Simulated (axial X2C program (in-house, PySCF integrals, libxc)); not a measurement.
**PbS: bond curves with and without spin–orbit coupling**

What are the state, bond length, wavenumber and bond energy of PbS, and what does spin–orbit coupling change?

The runs use an in-house X2C program for linear molecules on PySCF integrals; all-electron X2C, Pb dyall-cv3z, S dyall-av3z.

All values are calculated.

**What was measured.**

From Huber and Herzberg, Constants of Diatomic Molecules, 1979, for the gas: bond length Re 2.28686 Å; harmonic wavenumber ωe 429.4 cm⁻¹.

How close the calculation comes is told below.

## Step 1: Input

The input, task.json:

```json
{"zs": [82, 16], "q": 0, "bas": ["dyall-cv3z", "dyall-av3z"], "levels": ["PBE0", "HF", "r2SCAN0"], "cc": true, "r0": 2.29, "thr": -1.0, "nmax": 90, "npts": 10, "nst": 2, "ntry": 6}
```

Keys: zs atomic numbers; q charge; bas basis sets; levels methods (HF also brings MP2); cc coupled cluster on or off; r0 starting distance in Å; thr threshold in hartree for freezing inner shells (an s shell follows its p shell); nmax most natural virtual spinors; npts points asked for on the curve; nst determinants followed; ntry starts of the search.

Launch:

```
$ python so2c.py task.json out
```

Spin-free means the one-electron spin-free X2C Hamiltonian; two-component (2c) means X2C with spin–orbit coupling and atomic mean-field two-electron Coulomb and Gaunt terms. Basis: Pb dyall-cv3z contracted to [12s14p10d7f1g], S dyall-av3z contracted to [9s8p3d2f]; Gaussian nuclei, density fitting. Masses: Pb 207.977 u, S 31.972 u.

Notation: σ, π±, δ± give the projection m of an orbital's angular momentum (0, ±1, ±2), α and β its spin, Λ and M_S the sums; ω is the projection of a spinor's total angular momentum and Ω the sum. Logs are in hartree.

The results follow Hamiltonian by Hamiltonian and level by level.

## Step 2: State search with PBE0

Determinants are compared with PBE0 at 2.290 Å.

Spin-free determinants:

| ΔE (eV) | state | open shells |
| --- | --- | --- |
| 0.00 | M_S = 0, Λ = 0 | closed shell |
| 2.62 | M_S = 1, Λ = 2 | beyond closed shells: 2 × π+α, π+β, π-α |
| 2.62 | M_S = 1, Λ = 0 | beyond closed shells: π+α, π+β, 2 × π-α |
| 2.76 | M_S = 0, Λ = 2 | beyond closed shells: π+α, 2 × π+β, π-α |
| 2.83 | M_S = 1, Λ = 1 | beyond closed shells: σα, π+α |
| 3.01 | M_S = 0, Λ = 1 | beyond closed shells: σα, π+β |

Two-component determinants:

| ΔE (eV) | state | open shells |
| --- | --- | --- |
| 0.00 | Ω = 0 | closed shell |
| 2.18 | Ω = 1 | excess of +ω over −ω: ω = -1/2, ω = 3/2 |
| 2.29 | Ω = 1 | excess of +ω over −ω: 2 × ω = 1/2 |
| 2.32 | Ω = 2 | excess of +ω over −ω: ω = 1/2, ω = 3/2 |
| 3.07 | Ω = 3 | excess of +ω over −ω: 2 × ω = 3/2 |
| 3.18 | Ω = 1 | excess of +ω over −ω: ω = -1/2, ω = 3/2 |
| 3.23 | Ω = 2 | excess of +ω over −ω: ω = 1/2, ω = 3/2 |

## Step 3: PBE0, spin-free

State followed: M_S = 0, Λ = 0 (closed shell). The scan is laid around 2.292 Å, a first estimate of the minimum, and this SCF restarts from the orbitals of the search.

The SCF at the reference distance of 2.292 Å:

```text
spin-free X2C-1e  PBE0
basis functions 224  fitting functions 1176  grid points 5083
iter        total energy     max residual
   1     -21285.215552576     2.04e+00
   2     -21285.225439747     6.77e-04
   3     -21285.225441512     7.64e-04
   4     -21285.225442260     1.21e-04
   5     -21285.225442406     3.06e-05
   6     -21285.225442411     2.12e-05
   7     -21285.225442420     2.30e-06
converged
one-electron -29728.52899849  Coulomb 8561.00289184  exact exchange -103.54575642  xc functional -317.06828299  nuclear repulsion 302.91470363
```

Along the bond, energies from the lowest point:

| R (Å) | E (eV) | μ (D) | HOMO (eV) | LUMO (eV) | iterations |
| --- | --- | --- | --- | --- | --- |
| 1.994 | 1.2886 | -2.46 | -7.08 | -1.91 | 38 |
| 2.086 | 0.5233 | -3.02 | -7.19 | -2.09 | 34 |
| 2.155 | 0.1996 | -3.43 | -7.24 | -2.22 | 30 |
| 2.223 | 0.0376 | -3.83 | -7.18 | -2.35 | 27 |
| 2.292 | 0.0000 | -4.21 | -7.01 | -2.48 | 7 |
| 2.372 | 0.0745 | -4.64 | -6.83 | -2.63 | 26 |
| 2.452 | 0.2426 | -5.05 | -6.66 | -2.77 | 22 |
| 2.556 | 0.5522 | -5.53 | -6.48 | -2.94 | 21 |
| 2.682 | 1.0163 | -6.08 | -6.28 | -3.14 | 21 |
| 2.865 | 1.7629 | -6.77 | -6.06 | -3.40 | 24 |

Dipoles are positive if S is the positive end.

Outer orbitals at the reference distance:

```csv
symmetry,occupied,ε (eV),atomic character
σα,yes,-24.21,"95% Pb d, 3% S s"
δ-α,yes,-24.12,100% Pb d
δ+α,yes,-24.12,100% Pb d
π+α,yes,-23.92,99% Pb d
π-α,yes,-23.92,99% Pb d
σα,yes,-18.39,"67% S s, 14% Pb s, 8% Pb d"
σα,yes,-13.20,"54% Pb s, 21% S p, 14% S s"
σα,yes,-7.27,"53% S p, 34% Pb p, 8% Pb s"
π+α,yes,-7.01,"76% S p, 18% Pb p, 3% Pb d"
π-α,yes,-7.01,"76% S p, 18% Pb p, 3% Pb d"
π-α,no,-2.48,"66% Pb p, 16% S p, 9% S d"
π+α,no,-2.48,"66% Pb p, 16% S p, 9% S d"
σα,no,-0.04,"56% Pb p, 19% S p, 9% Pb d"
σα,no,0.69,"69% S s, 10% Pb d, 7% Pb s"
```

PBE0 fields in the half plane through the axis: z from -2.4 to 4.5 Å across, distance from the axis 0.15 to 2.25 Å upwards; Pb lies at z = 0 and S at z = 2.292 Å; the ELF is damped to zero where the density is low.

log10 density (e/bohr³). Ten even steps from '0' (-4.41 ) to '9' (1.93 ):
```
001111222222222222111000
011122222222222222221100
112223333333333333322110
122333444443344444332211
122334455544444554443221
223344566655455555543321
223445677765555665544321
223445689865556886554322
```

ELF. Ten even steps from '0' (0.00 ) to '9' (0.88 ):
```
000011110001222221100000
001233322112344443210000
013555433222456666542100
136776543323567888764200
268876443323578999986310
478875455532589889997520
589864576752585013998631
689864634372581991898631
```

Re = 2.282 Å, ωe = 452 cm⁻¹, ωexe = 0.972 cm⁻¹, Be = 0.1168 cm⁻¹, De = 4.60 eV, μ = -4.16 D.

## Step 4: HF, spin-free

Output at 2.292 Å:

```text
spin-free X2C-1e  HF
basis functions 224  fitting functions 1176  grid points 5083
iter        total energy     max residual
   1     -21278.794428688     6.27e-01
   2     -21278.835190318     1.54e-02
   3     -21278.836494600     2.21e-02
   4     -21278.836792306     3.76e-03
   5     -21278.836828058     1.02e-03
   6     -21278.836837197     1.04e-03
   7     -21278.836838563     1.48e-04
   8     -21278.836838715     5.60e-05
   9     -21278.836838727     2.60e-05
  10     -21278.836838730     2.31e-06
converged
one-electron -29728.16742425  Coulomb 8560.77347216  exact exchange -414.35759028  xc functional 0.00000000  nuclear repulsion 302.91470363
```

Re = 2.265 Å, ωe = 481 cm⁻¹, ωexe = 0.934 cm⁻¹, Be = 0.1186 cm⁻¹, De = 2.11 eV, μ = -4.90 D.

## Step 5: r2SCAN0, spin-free

Output at 2.292 Å:

```text
spin-free X2C-1e  r2SCAN0
basis functions 224  fitting functions 1176  grid points 5083
iter        total energy     max residual
   1     -21285.316803738     2.09e-01
   2     -21285.320679245     2.12e-03
   3     -21285.320693549     1.24e-03
   4     -21285.320693617     8.52e-04
   5     -21285.320697968     4.21e-04
   6     -21285.320698348     2.80e-04
   7     -21285.320698469     1.77e-05
   8     -21285.320698471     2.14e-05
   9     -21285.320698473     2.84e-06
converged
one-electron -29728.72136700  Coulomb 8561.22926224  exact exchange -103.55748753  xc functional -317.18580982  nuclear repulsion 302.91470363
```

Re = 2.272 Å, ωe = 462 cm⁻¹, ωexe = 0.962 cm⁻¹, Be = 0.1179 cm⁻¹, De = 4.37 eV, μ = -4.16 D.

## Step 6: Correlated methods, spin-free

Correlated methods: 10 electrons correlated (frozen shells, counted by type: Pb 5 s, 4 p, 3 d, 1 f; S 2 s, 1 p), 262 virtual spinors in MP2, 90 natural virtuals in coupled cluster.

Output of the correlated part at 2.292 Å:

```text
correlated 10  virtual 262  natural virtual 90  E(MP2) -0.251671741  MP2 remainder -0.007545330
iter   CCSD correlation   residual
   1     -0.247673197   1.62e-01
   2     -0.255127510   8.08e-02
   3     -0.258479563   2.90e-02
   4     -0.258554012   1.09e-02
   5     -0.258653625   4.77e-03
   6     -0.258655423   1.28e-03
   7     -0.258660884   3.45e-04
   8     -0.258663767   1.07e-04
   9     -0.258662309   3.09e-05
  10     -0.258662439   8.53e-06
  11     -0.258662227   3.01e-06
  12     -0.258662217   9.33e-07
(T) -0.017181398  T1 0.0386  D1 0.0572  max T2 0.065
```

T1 in the output is the amplitude norm over the root of the electron number; divide by √2 for the Lee–Taylor value.

MP2: Re = 2.314 Å, ωe = 436 cm⁻¹, Be = 0.1136 cm⁻¹, De = 4.65 eV.

CCSD: Re = 2.300 Å, ωe = 450 cm⁻¹, ωexe = 0.962 cm⁻¹, Be = 0.115 cm⁻¹, De = 4.15 eV. T1 at Re = 0.028 (Lee–Taylor, the printed value over √2).

CCSD(T): Re = 2.319 Å, ωe = 427 cm⁻¹, ωexe = 1.07 cm⁻¹, Be = 0.1131 cm⁻¹, De = 4.46 eV. T1 at Re = 0.029 (Lee–Taylor, the printed value over √2).

## Step 7: The spin-free curves together

Energy (eV) of the followed determinant, spin-free, from each level's lowest point:

| R (Å) | PBE0 | HF | MP2 | CCSD | CCSD(T) | r2SCAN0 |
| --- | --- | --- | --- | --- | --- | --- |
| 1.994 | 1.289 | 1.248 | 1.547 | n/a | n/a | 1.229 |
| 2.086 | 0.523 | 0.476 | 0.685 | 0.633 | 0.701 | 0.480 |
| 2.155 | 0.200 | 0.159 | 0.300 | 0.264 | 0.312 | 0.170 |
| 2.223 | 0.038 | 0.014 | 0.085 | 0.066 | 0.091 | 0.023 |
| 2.292 | 0.000 | 0.000 | 0.000 | 0.000 | 0.000 | 0.000 |
| 2.372 | 0.075 | 0.110 | 0.026 | 0.048 | 0.017 | 0.092 |
| 2.452 | 0.243 | 0.319 | 0.152 | 0.196 | 0.131 | 0.277 |
| 2.556 | 0.552 | 0.688 | 0.418 | 0.488 | 0.374 | 0.609 |
| 2.682 | 1.016 | 1.228 | 0.853 | n/a | n/a | 1.099 |
| 2.865 | 1.763 | 2.079 | 1.651 | n/a | n/a | 1.882 |

## Step 8: PBE0, 2c

State followed: Ω = 0 (closed shell). The scan is laid around 2.292 Å, a first estimate of the minimum, and this SCF restarts from the orbitals of the search.

The SCF at the reference distance of 2.292 Å:

```text
two-component X2C + atomic mean field  PBE0
basis functions 224  fitting functions 1176  grid points 5083
iter        total energy     max residual
   1     -21291.206130857     1.86e+00
   2     -21291.216225841     6.26e-04
   3     -21291.216227528     2.86e-04
   4     -21291.216227680     1.68e-04
   5     -21291.216227700     9.83e-05
   6     -21291.216227705     1.91e-05
converged
one-electron -29712.14502988  Coulomb 8558.94377910  exact exchange -103.53965567  xc functional -317.13611594  nuclear repulsion 302.91470363  atomic mean-field constant -20.25390895
```

Along the bond, energies from the lowest point:

| R (Å) | E (eV) | μ (D) | HOMO (eV) | LUMO (eV) | iterations |
| --- | --- | --- | --- | --- | --- |
| 1.994 | 1.2719 | -2.41 | -7.07 | -2.19 | 39 |
| 2.086 | 0.5194 | -2.92 | -7.15 | -2.39 | 36 |
| 2.155 | 0.2006 | -3.31 | -7.16 | -2.53 | 32 |
| 2.223 | 0.0399 | -3.67 | -7.12 | -2.67 | 28 |
| 2.292 | 0.0000 | -4.03 | -6.98 | -2.81 | 6 |
| 2.372 | 0.0674 | -4.42 | -6.82 | -2.96 | 28 |
| 2.452 | 0.2234 | -4.78 | -6.68 | -3.11 | 25 |
| 2.556 | 0.5098 | -5.20 | -6.53 | -3.28 | 24 |
| 2.682 | 0.9323 | -5.63 | -6.39 | -3.47 | 24 |
| 2.865 | 1.5871 | -6.10 | -6.24 | -3.69 | 29 |

Dipoles are positive if S is the positive end.

Outer spinors at the reference distance:

| ω | occupied | ε (eV) | atomic character | λ mixture |
| --- | --- | --- | --- | --- |
| 3/2 | yes | -25.44 | 100% Pb d | 82% δ, 18% π |
| 1/2 | yes | -25.39 | 98% Pb d | 54% π, 46% σ |
| 1/2 | yes | -22.96 | 95% Pb d, 3% S s | 55% σ, 46% π |
| 5/2 | yes | -22.91 | 100% Pb d | 100% δ |
| 3/2 | yes | -22.77 | 99% Pb d | 82% π, 18% δ |
| 1/2 | yes | -18.41 | 67% S s, 13% Pb s, 9% Pb d | 100% σ |
| 1/2 | yes | -13.12 | 55% Pb s, 22% S p, 13% S s | 100% σ |
| 1/2 | yes | -7.50 | 50% S p, 39% Pb p, 6% Pb s | 72% σ, 28% π |
| 1/2 | yes | -7.03 | 73% S p, 19% Pb p, 3% Pb d | 74% π, 26% σ |
| 3/2 | yes | -6.98 | 81% S p, 14% Pb p, 4% Pb d | 100% π |
| 1/2 | no | -2.81 | 60% Pb p, 22% S p, 8% S d | 96% π, 4% σ |
| 3/2 | no | -2.06 | 70% Pb p, 12% S p, 10% S d | 100% π |
| 1/2 | no | 0.01 | 57% Pb p, 19% S p, 9% Pb d | 99% σ, 1% π |
| 1/2 | no | 0.75 | 68% S s, 9% Pb d, 8% Pb s | 99% σ, 1% π |

PBE0 fields in the half plane through the axis: z from -2.4 to 4.5 Å across, distance from the axis 0.15 to 2.25 Å upwards; Pb lies at z = 0 and S at z = 2.292 Å; the ELF is damped to zero where the density is low.

log10 density (e/bohr³). Ten even steps from '0' (-4.42 ) to '9' (1.93 ):
```
001111222222222222111000
011122222222222222221100
112223333333333333322110
122333444443344444332211
122334455544444554443221
223345566655455555543321
223445677765555665544321
223445689865556886554322
```

ELF. Ten even steps from '0' (0.00 ) to '9' (0.88 ):
```
000011111001122221100000
001233322111234443310000
013555443222356666542100
136776543323467888764200
267876443333579999986310
478875455533589899997520
589864576752585013998520
689864634373580991898631
```

Re = 2.284 Å, ωe = 442 cm⁻¹, ωexe = 1.11 cm⁻¹, Be = 0.1166 cm⁻¹, De = 3.55 eV, μ = -3.99 D.

## Step 9: HF, 2c

The SCF at the reference distance of 2.292 Å:

```text
two-component X2C + atomic mean field  HF
basis functions 224  fitting functions 1176  grid points 5083
iter        total energy     max residual
   1     -21284.699078767     1.04e+00
   2     -21284.739541412     1.53e-02
   3     -21284.740805209     3.33e-02
   4     -21284.741077627     5.71e-03
   5     -21284.741122760     2.12e-03
   6     -21284.741138687     2.57e-03
   7     -21284.741142524     4.78e-04
   8     -21284.741143465     2.91e-04
   9     -21284.741143680     2.17e-04
  10     -21284.741143738     3.40e-05
  11     -21284.741143747     2.26e-05
  12     -21284.741143748     7.03e-06
  13     -21284.741143748     1.04e-06
converged
one-electron -29711.92773213  Coulomb 8558.85456625  exact exchange -414.32877254  xc functional 0.00000000  nuclear repulsion 302.91470363  atomic mean-field constant -20.25390895
```

Re = 2.270 Å, ωe = 464 cm⁻¹, ωexe = 1.3 cm⁻¹, Be = 0.118 cm⁻¹, De = 1.39 eV, μ = -4.61 D.

## Step 10: r2SCAN0, 2c

Output at 2.292 Å:

```text
two-component X2C + atomic mean field  r2SCAN0
basis functions 224  fitting functions 1176  grid points 5083
iter        total energy     max residual
   1     -21291.219268503     2.12e-01
   2     -21291.223491432     2.61e-03
   3     -21291.223506211     1.27e-03
   4     -21291.223507532     1.09e-03
   5     -21291.223511709     5.34e-04
   6     -21291.223512235     3.29e-04
   7     -21291.223512368     1.85e-05
   8     -21291.223512371     2.71e-05
   9     -21291.223512374     3.80e-06
converged
one-electron -29712.30814890  Coulomb 8559.13968931  exact exchange -103.55101160  xc functional -317.16483587  nuclear repulsion 302.91470363  atomic mean-field constant -20.25390895
```

Re = 2.273 Å, ωe = 452 cm⁻¹, ωexe = 1.08 cm⁻¹, Be = 0.1177 cm⁻¹, De = 3.57 eV, μ = -3.99 D.

## Step 11: Correlated methods, 2c

Correlated methods: 10 electrons correlated (frozen shells, counted by type: Pb 5 s, 4 p, 3 d, 1 f; S 2 s, 1 p), 262 virtual spinors in MP2, 90 natural virtuals in coupled cluster.

Output of the correlated part at 2.292 Å:

```text
correlated 10  virtual 262  natural virtual 90  E(MP2) -0.247695612  MP2 remainder -0.007504146
iter   CCSD correlation   residual
   1     -0.246133332   1.49e-01
   2     -0.253297370   6.90e-02
   3     -0.256423812   2.78e-02
   4     -0.256495081   1.12e-02
   5     -0.256613645   5.53e-03
   6     -0.256628995   2.26e-03
   7     -0.256640180   1.01e-03
   8     -0.256647320   4.61e-04
   9     -0.256640994   1.81e-04
  10     -0.256642428   7.15e-05
  11     -0.256641547   2.87e-05
  12     -0.256641870   1.40e-05
  13     -0.256641909   7.15e-06
  14     -0.256641883   3.47e-06
  15     -0.256641897   1.44e-06
(T) -0.016139760  T1 0.0380  D1 0.0561  max T2 0.079
```

MP2: Re = 2.307 Å, ωe = 446 cm⁻¹, Be = 0.1143 cm⁻¹, De = 3.59 eV.

CCSD: Re = 2.306 Å, ωe = 434 cm⁻¹, ωexe = 1.27 cm⁻¹, Be = 0.1144 cm⁻¹, De = 3.03 eV. T1 at Re = 0.028 (Lee–Taylor, the printed value over √2).

CCSD(T): Re = 2.320 Å, ωe = 422 cm⁻¹, ωexe = 1.07 cm⁻¹, Be = 0.113 cm⁻¹, De = 3.31 eV. T1 at Re = 0.028 (Lee–Taylor, the printed value over √2).

## Step 12: A higher determinant, 2c

State: Ω = 1 (excess of +ω over −ω: ω = -1/2, ω = 3/2).

Output at the reference distance:

```text
two-component X2C + atomic mean field  PBE0
basis functions 224  fitting functions 1176  grid points 5083
iter        total energy     max residual
   1     -21291.126039512     2.03e+00
   2     -21291.136417744     6.08e-04
   3     -21291.136419596     3.34e-04
   4     -21291.136419672     7.90e-05
   5     -21291.136419800     1.01e-05
   6     -21291.136419800     6.38e-06
converged
one-electron -29713.40505009  Coulomb 8560.30776927  exact exchange -103.55458006  xc functional -317.14535360  nuclear repulsion 302.91470363  atomic mean-field constant -20.25390895
```

| R (Å) | E above the lowest PBE0 point (eV) |
| --- | --- |
| 1.994 | 4.807 |
| 2.086 | 3.615 |
| 2.155 | 2.976 |
| 2.223 | 2.507 |
| 2.292 | 2.172 |
| 2.372 | 1.914 |
| 2.452 | 1.766 |
| 2.556 | 1.695 |
| 2.682 | 1.733 |

No constants are quoted: too few points lie around the minimum for a second fit to confirm the first.

## Step 13: The 2c curves together

Energy (eV) of the followed determinant, 2c, from each level's lowest point:

| R (Å) | PBE0 | HF | MP2 | CCSD | CCSD(T) | r2SCAN0 |
| --- | --- | --- | --- | --- | --- | --- |
| 1.994 | 1.272 | 1.245 | 1.504 | n/a | n/a | 1.211 |
| 2.086 | 0.519 | 0.483 | 0.659 | 0.636 | 0.692 | 0.476 |
| 2.155 | 0.201 | 0.169 | 0.284 | 0.271 | 0.308 | 0.171 |
| 2.223 | 0.040 | 0.021 | 0.077 | 0.072 | 0.091 | 0.025 |
| 2.292 | 0.000 | 0.000 | 0.000 | 0.000 | 0.000 | 0.000 |
| 2.372 | 0.067 | 0.093 | 0.038 | 0.037 | 0.015 | 0.085 |
| 2.452 | 0.223 | 0.276 | 0.181 | 0.166 | 0.125 | 0.260 |
| 2.556 | 0.510 | 0.589 | 0.487 | 0.421 | 0.361 | 0.570 |
| 2.682 | 0.932 | 1.017 | 1.006 | n/a | n/a | 1.021 |
| 2.865 | 1.587 | 1.588 | 1.906 | n/a | n/a | 1.718 |

The whole job took 2 min on 1 thread of AMD EPYC 9B45 (Zen 5), shared host; peak memory 0.71 GiB.

## Step 14: Results

Lowest determinant that the search found at its distance, spin-free: M_S = 0, Λ = 0 (closed shell).

Lowest determinant that the search found at its distance, 2c: Ω = 0 (closed shell).

```tsv
Hamiltonian	level	Re (Å)	ωe (cm⁻¹)	De (eV)	μ (D)
spin-free	PBE0	2.282	452	4.60	-4.16
spin-free	HF	2.265	481	2.11	-4.90
spin-free	MP2	2.314	436	4.65	n/a
spin-free	CCSD	2.300	450	4.15	n/a
spin-free	CCSD(T)	2.319	427	4.46	n/a
spin-free	r2SCAN0	2.272	462	4.37	-4.16
2c	PBE0	2.284	442	3.55	-3.99
2c	HF	2.270	464	1.39	-4.61
2c	MP2	2.307	446	3.59	n/a
2c	CCSD	2.306	434	3.03	n/a
2c	CCSD(T)	2.320	422	3.31	n/a
2c	r2SCAN0	2.273	452	3.57	-3.99
```

Dipoles are positive if S is the positive end.

Measured (Huber and Herzberg, Constants of Diatomic Molecules, 1979): Re = 2.286863 Å, ωe = 429.4 cm⁻¹.

Differences from the measured constants (2c results):

| level | Re (mÅ) | ωe (%) |
| --- | --- | --- |
| PBE0 | -2 | +2.9 |
| HF | -16 | +8.0 |
| MP2 | +20 | +3.9 |
| CCSD | +19 | +1.0 |
| CCSD(T) | +34 | -1.7 |
| r2SCAN0 | -13 | +5.4 |

Time per point (s) on 1 thread of AMD EPYC 9B45 (Zen 5), shared host (2c runs; CCSD comes with the CCSD(T) run); the times are rough: PBE0 0.95, HF 0.74, MP2 0.83, CCSD(T) 2.9, r2SCAN0 1.3.

**Reading.** Judged by the measured constants: best bond length PBE0 (-2 mÅ), worst CCSD(T) (+34 mÅ); best wavenumber CCSD (+1.0 %), worst HF (+8.0 %). Hartree–Fock falls on the short and stiff side, its usual fault. At CCSD(T), going from spin-free to two-component changes Re by +1 mÅ, ωe by -1.2 %; the spin-free picture holds up (part of it comes from the scalar share of the two-electron terms). De moves by -1.15 eV; both De rest on single-determinant atoms, which can miss part of an open shell's spin–orbit lowering.

De refers to Pb + S, each in the lowest determinant found, which need not be this curve's own limit. Each curve is one determinant whose occupation by symmetry is held fixed; it was picked as the lowest of a PBE0 search that is not exhaustive. The closed shell is kept restricted; where the fragments are open shells, the energy then runs too high at long range. De is counted from the lowest determinant-based energies of the atoms at the same level, without counterpoise correction. Coupled cluster ran in a truncated set of natural virtual spinors; the MP2 energy of the rest was added. The meta-GGAs lack a current-density term, which matters for open shells with orbital currents, atoms included. With the outer-core shells frozen, correlated bond lengths of heavy atoms tend to come out a few hundredths of an ångström too long. T1 at Re is 0.029 (Lee–Taylor), above the customary mark of 0.02.
